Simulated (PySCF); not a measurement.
**PBE0/STO-3G run of CHF2I (difluoroiodomethane)**

What is the vertical ionisation energy of CHF2I (difluoroiodomethane) at PBE0/STO-3G? Input form: a Python script.

The calculation is run with PySCF 2.14.0.

## 1. Starting point

CHF2I has 5 atoms, charge 0, and is taken as a singlet. As SMILES, `FC(F)I`. The coordinates come from a PBE0-D4/def2-TZVP relaxation.

Bond lengths: F1–C2 1.334 Å, C2–F3 1.334 Å, C2–I4 2.153 Å, C2–H5 1.090 Å. Angles: F1–C2–F3 108.5°, F1–C2–I4 110.0°, F3–C2–I4 110.0°, F1–C2–H5 110.2°, F3–C2–H5 110.2°, I4–C2–H5 108.0°.

## 2. A single-point energy at PBE0/STO-3G

Input file job.py:

```python
from pyscf import gto, dft

system = gto.M(
    atom='''
F    0.211000  -0.537300   1.259800
C    0.192700  -0.022000   0.029500
F    0.626100  -0.950000  -0.825200
I   -1.810300   0.574600  -0.487400
H    0.830500   0.861000  -0.018300
''',
    verbose=3,
    max_memory=1860,
    basis='sto-3g',
)

mf = dft.RKS(system, xc='pbe0')
mf.grids.level = 4
mf.conv_tol = 1e-10
mf.kernel()
if not mf.converged:
    mf = mf.newton().run(mf.mo_coeff, mf.mo_occ)

energy = mf.e_tot
print('Final energy', energy)
```

The run is started by

```console
$ OMP_NUM_THREADS=1 python job.py
```

The log of the run:

```text
converged SCF energy = -7087.36918532198
Final energy -7087.369185321977
```

It took 4.5 s on 1 thread of Arm Neoverse V2, shared host; peak memory 0.29 GiB.

## 3. The doublet cation, same level

Input file calc.py:

```python
from pyscf import gto, dft

molecule = gto.Mole()
molecule.atom = '''
F        0.211000      -0.537300       1.259800
C        0.192700      -0.022000       0.029500
F        0.626100      -0.950000      -0.825200
I       -1.810300       0.574600      -0.487400
H        0.830500       0.861000      -0.018300
'''
molecule.max_memory = 1860
molecule.charge = 1
molecule.verbose = 4
molecule.spin = 1
molecule.basis = 'sto-3g'
molecule.build()

myscf = dft.UKS(molecule, xc='pbe0')
myscf.grids.level = 4
myscf.conv_tol = 1e-10
myscf.kernel()
if not myscf.converged:
    myscf = myscf.newton().run(myscf.mo_coeff, myscf.mo_occ)

etot = myscf.e_tot
print('Final energy', etot)
```

The run is started by

```console
$ OMP_NUM_THREADS=1 python calc.py
```

The log of the run:

```text
PySCF version 2.14.0

[INPUT] num. atoms = 5
[INPUT] num. electrons = 77
[INPUT] charge = 1
[INPUT] spin (= nelec alpha-beta = 2S) = 1
[INPUT] symmetry False subgroup None
[INPUT] Mole.unit = angstrom
[INPUT] Symbol           X                Y                Z      unit          X                Y                Z       unit  Magmom
[INPUT]  1 F      0.211000000000  -0.537300000000   1.259800000000 AA    0.398732212283  -1.015349846729   2.380676971727 Bohr   0.0
[INPUT]  2 C      0.192700000000  -0.022000000000   0.029500000000 AA    0.364150224204  -0.041573974740   0.055746920675 Bohr   0.0
[INPUT]  3 F      0.626100000000  -0.950000000000  -0.825200000000 AA    1.183157526590  -1.795239818337  -1.559401997991 Bohr   0.0
[INPUT]  4 I     -1.810300000000   0.574600000000  -0.487400000000 AA   -3.420971203300   1.085836631175  -0.921052513113 Bohr   0.0
[INPUT]  5 H      0.830500000000   0.861000000000  -0.018300000000 AA    1.569417546451   1.627054193251  -0.034581988080 Bohr   0.0

nuclear repulsion = 333.334544661248
number of shells = 21
number of NR pGTOs = 129
number of NR cGTOs = 43
basis = sto-3g
ecp = {}

******** <class 'pyscf.dft.uks.UKS'> ********
method = UKS
initial guess = minao
damping factor = 0
level_shift factor = 0
DIIS = <class 'pyscf.scf.diis.CDIIS'>
diis_start_cycle = 1
diis_space = 8
diis_damp = 0
SCF conv_tol = 1e-10
SCF conv_tol_grad = None
SCF max_cycles = 50
direct_scf = True
direct_scf_tol = 1e-13
number electrons alpha = 39  beta = 38
XC library pyscf.dft.libxc version 7.0.0
    S. Lehtola, C. Steigemann, M. J.T. Oliveira, and M. A.L. Marques.,  SoftwareX 7, 1–5 (2018)
XC functionals = pbe0
radial grids:
    Treutler-Ahlrichs [JCP 102, 346 (1995); DOI:10.1063/1.469408] (M4) radial grids

becke partition: Becke, JCP 88, 2547 (1988); DOI:10.1063/1.454033
pruning grids: <function nwchem_prune>
grids dens level: 4
symmetrized grids: False
atomic radii adjust function: <function treutler_atomic_radii_adjust>
small_rho_cutoff = 0
Set gradient conv threshold to 1e-05
tot grids = 133576
init E= -7066.13128004055
[... the frontier-level lines of each cycle are left out ...]


cycle= 1 E= -7086.74227864603  delta_E= -20.6  |g|= 0.526  |ddm|= 2.13
cycle= 2 E= -7086.37189369429  delta_E= 0.37  |g|= 0.86  |ddm|=  2.7
cycle= 3 E= -7087.05137282026  delta_E= -0.679  |g|= 0.103  |ddm|= 1.68
cycle= 4 E= -7087.06409118822  delta_E= -0.0127  |g|= 0.0246  |ddm|= 0.297
cycle= 5 E= -7087.06422420367  delta_E= -0.000133  |g|= 0.0227  |ddm|= 0.131
cycle= 6 E= -7087.0649004331  delta_E= -0.000676  |g|= 0.00629  |ddm|= 0.0555
cycle= 7 E= -7087.06502520161  delta_E= -0.000125  |g|= 0.00239  |ddm|= 0.0453
cycle= 8 E= -7087.0650877448  delta_E= -6.25e-05  |g|= 0.00142  |ddm|= 0.0514
cycle= 9 E= -7087.06512609082  delta_E= -3.83e-05  |g|= 0.000504  |ddm|= 0.0532
cycle= 10 E= -7087.06513827032  delta_E= -1.22e-05  |g|= 0.000187  |ddm|= 0.0403
cycle= 11 E= -7087.06513935033  delta_E= -1.08e-06  |g|= 4.86e-05  |ddm|= 0.0128
cycle= 12 E= -7087.06513942317  delta_E= -7.28e-08  |g|= 2.45e-05  |ddm|= 0.0043
cycle= 13 E= -7087.0651394236  delta_E= -4.27e-10  |g|= 8.78e-06  |ddm|= 0.000183
cycle= 14 E= -7087.06513942388  delta_E= -2.78e-10  |g|= 3.1e-06  |ddm|= 0.000213
cycle= 15 E= -7087.06513942387  delta_E= 9.09e-12  |g|= 3.76e-07  |ddm|= 2e-05
Extra cycle  E= -7087.06513942386  delta_E= 9.09e-12  |g|= 2.68e-07  |ddm|= 4.46e-06
converged SCF energy = -7087.06513942386  <S^2> = 0.75159122  2S+1 = 2.0015906
Final energy -7087.065139423859
```

Wall time 12 s (1 thread of Arm Neoverse V2, shared host); peak memory 0.3 GiB.

## 4. Results

At PBE0/STO-3G:

```
                                          quantity           value
                       singlet CHF2I: total energy  -7087.36919 Eh
                      singlet CHF2I: dipole moment          1.79 D
                        singlet CHF2I: HOMO energy        -5.12 eV
                        singlet CHF2I: LUMO energy         2.85 eV
                      singlet CHF2I: HOMO–LUMO gap         7.97 eV
                      doublet cation: total energy  -7087.06514 Eh
doublet cation: HOMO energy (highest over α and β)       -13.15 eV
 doublet cation: LUMO energy (lowest over α and β)       -11.29 eV
                              doublet cation: ⟨S²⟩           0.752
vertical ionisation energy (to the doublet cation)        8.274 eV
```

The vertical ionisation energy comes to 8.27 eV (191 kcal/mol). −ε(HOMO) before ionisation, 5.12 eV, is 3.16 eV below this ionisation energy. In a minimal basis such a difference can be off by several eV, whatever the method. Mulliken charges (singlet CHF2I) run from -0.07 on F1 to +0.10 on H5. Relativity is left out (singlet CHF2I) although the molecule holds a heavy atom. Relativity is left out (doublet cation) although the molecule holds a heavy atom.
